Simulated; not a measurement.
# Cu3Sn: one candidate structure

Where does Cu3Sn go from the start given, structure listed in a database for this formula (P6_3/mmc, No. 194)?

Method: DFT r2SCAN, scalar-relativistic, plane waves, PAW.

### 1 Starting point

It takes space group P6_3/mmc (No. 194, hexagonal). The conventional cell has a = 5.507 Å, b = 5.507 Å, c = 4.273 Å, α = 90.00°, β = 90.00°, γ = 120.00°. Cu (site symmetry mm2) is surrounded by 8 Cu at 2.57 to 2.93 Å and 4 Sn at 2.73 to 2.76 Å. Sn (site symmetry -6m2) has 12 Cu at 2.73 to 2.76 Å as nearest neighbours.

Structure file:

```cif
data_structure
_symmetry_space_group_name_H-M 'P 1'
_symmetry_Int_Tables_number 1
_cell_length_a 5.5068
_cell_length_b 5.5068
_cell_length_c 4.2727
_cell_angle_alpha 90.000
_cell_angle_beta 90.000
_cell_angle_gamma 120.000
_cell_volume 112.21
loop_
_atom_site_label
_atom_site_type_symbol
_atom_site_fract_x
_atom_site_fract_y
_atom_site_fract_z
_atom_site_occupancy
Cu1 Cu 0.15577 0.84423 0.75000 1
Cu2 Cu 0.31155 0.15577 0.25000 1
Cu3 Cu 0.84423 0.68845 0.25000 1
Cu4 Cu 0.15577 0.31155 0.75000 1
Cu5 Cu 0.68845 0.84423 0.75000 1
Cu6 Cu 0.84423 0.15577 0.25000 1
Sn1 Sn 0.33333 0.66667 0.25000 1
Sn2 Sn 0.66667 0.33333 0.75000 1
```

### 2 Quick check of gap, pressure and forces

Contents of input.yaml:

```yaml
crystal:
  lattice:
    - [5.5067939614, 0.0, 0.0]
    - [-2.7533969807, 4.769023464, 0.0]
    - [0.0, 0.0, 4.27268838]
  atoms:
    - { symbol: Cu, position: [0.15577286, 0.84422714, 0.75] }
    - { symbol: Cu, position: [0.31154572, 0.15577286, 0.25] }
    - { symbol: Cu, position: [0.84422714, 0.68845428, 0.25] }
    - { symbol: Cu, position: [0.15577286, 0.31154572, 0.75] }
    - { symbol: Cu, position: [0.68845428, 0.84422714, 0.75] }
    - { symbol: Cu, position: [0.84422714, 0.15577286, 0.25] }
    - { symbol: Sn, position: [0.33333333, 0.66666667, 0.25] }
    - { symbol: Sn, position: [0.66666667, 0.33333333, 0.75] }
basis:
  ecutwfc: 500
kpoints:
  mp_grid: { grid: [6, 6, 4] }
hamiltonian:
  xc: r2scan
scf:
  occupations: { method: gaussian, width: 0.1 }
  lower_state_search: "off"
output:
  forces: true
  stress: true
  eigenvalues: true
```

On the command line:

```sh
$ dft run input.yaml --threads 1 --pin off --max-ram 2560MiB --backend cpu --events-out ev --progress --plain --runs-dir out
```

Standard output (excerpt; [...] marks lines left out):

```text
Warning: RAYON_NUM_THREADS=1 ignored (pool sized by the plan → 1); use --threads N
[...]
Pseudopotentials: kind: paw
Pseudopotential: Cu, paw, valence charge 19, recommended cutoff 500 eV (meta_gga), Cu.paw
Pseudopotential: Sn, paw, valence charge 14, recommended cutoff 500 eV (meta_gga), Sn.paw
Functional definition: r2SCAN
[...]
Crystal: 8 atoms, lattice volume = 112.209 Å³
Basis set: ecut = 500 eV, 2841 PW (Γ), exchange–correlation on 180×180×128 points (64 copies of the dense FFT grid, shifted against one another)
Bands: 86, of which v1, the nominal top of the filled ones, is band 71 counted from 1 (70 counted from 0)
Symmetry: 24 space group operations
Space group: P63/mmc (ITA 194), of the structure as read, at distance tolerance 4.8e-5 Å
k-points: 21 of 144
[...]
SCF iter   1: F=-51863.894384 eV  HF=-51864.617093 eV  |F-HF|=7.23e-1  |Δ(HF+E_count)|=         —  Δρ=3.52e-2  dr2=8.29e-1  dr2_τ=7.52e-3  ethr=1.77e-3  ⟨swp⟩=5.2  Hψ=6474  notcnv=0  defer=52
[...]
SCF iter   8: F=-51864.491676 eV  HF=-51864.491676 eV  |F-HF|=9.46e-8  |Δ(HF+E_count)|=   8.40e-7  Δρ=8.51e-6  dr2=8.81e-8  dr2_τ=1.64e-9  ethr=7.04e-11  ⟨swp⟩=7.8  Hψ=8570  notcnv=0
[...]
SCF converged after 8 iterations
Free energy (F): -51864.491676 eV
[...]
E sigma→0 (E₀):  -51864.487644 eV
Entropy (-TS):   -0.008063 eV (-1.008 meV/atom)
Fermi energy:    16.316411 eV
[...]
--- Forces (eV/Å), atoms counted from 1 ---
  atom   1  Cu    -0.01796343     0.01037119     0.00000000
  atom   2  Cu    -0.01796343    -0.01037119     0.00000000
  atom   3  Cu     0.00000000     0.02074238     0.00000000
  atom   4  Cu     0.00000000    -0.02074238     0.00000000
  atom   5  Cu     0.01796343     0.01037119     0.00000000
  atom   6  Cu     0.01796343    -0.01037119     0.00000000
  atom   7  Sn     0.00000000    -0.00000000     0.00000000
  atom   8  Sn    -0.00000000     0.00000000     0.00000000
[...]
--- Stress (GPa, compression-positive) ---
       -0.421639       0.000000      -0.000000
       -0.000000      -0.421639      -0.000000
       -0.000000      -0.000000       0.576779
  P = ⅓ Tr σ = -0.0888 GPa (-0.888 kbar)
--- Band table (eV; the first three rows and the last of 21) ---
[...]
```

It took 55 s on 1 thread of Arm Neoverse N1, shared host; peak memory 0.75 GiB.

The probe gives pressure -0.1 GPa, largest force 0.02 eV/Å, gap on this mesh none (metal). The gap decides the next run's mesh: 12×12×10 points.

[end of part 1 of 2]
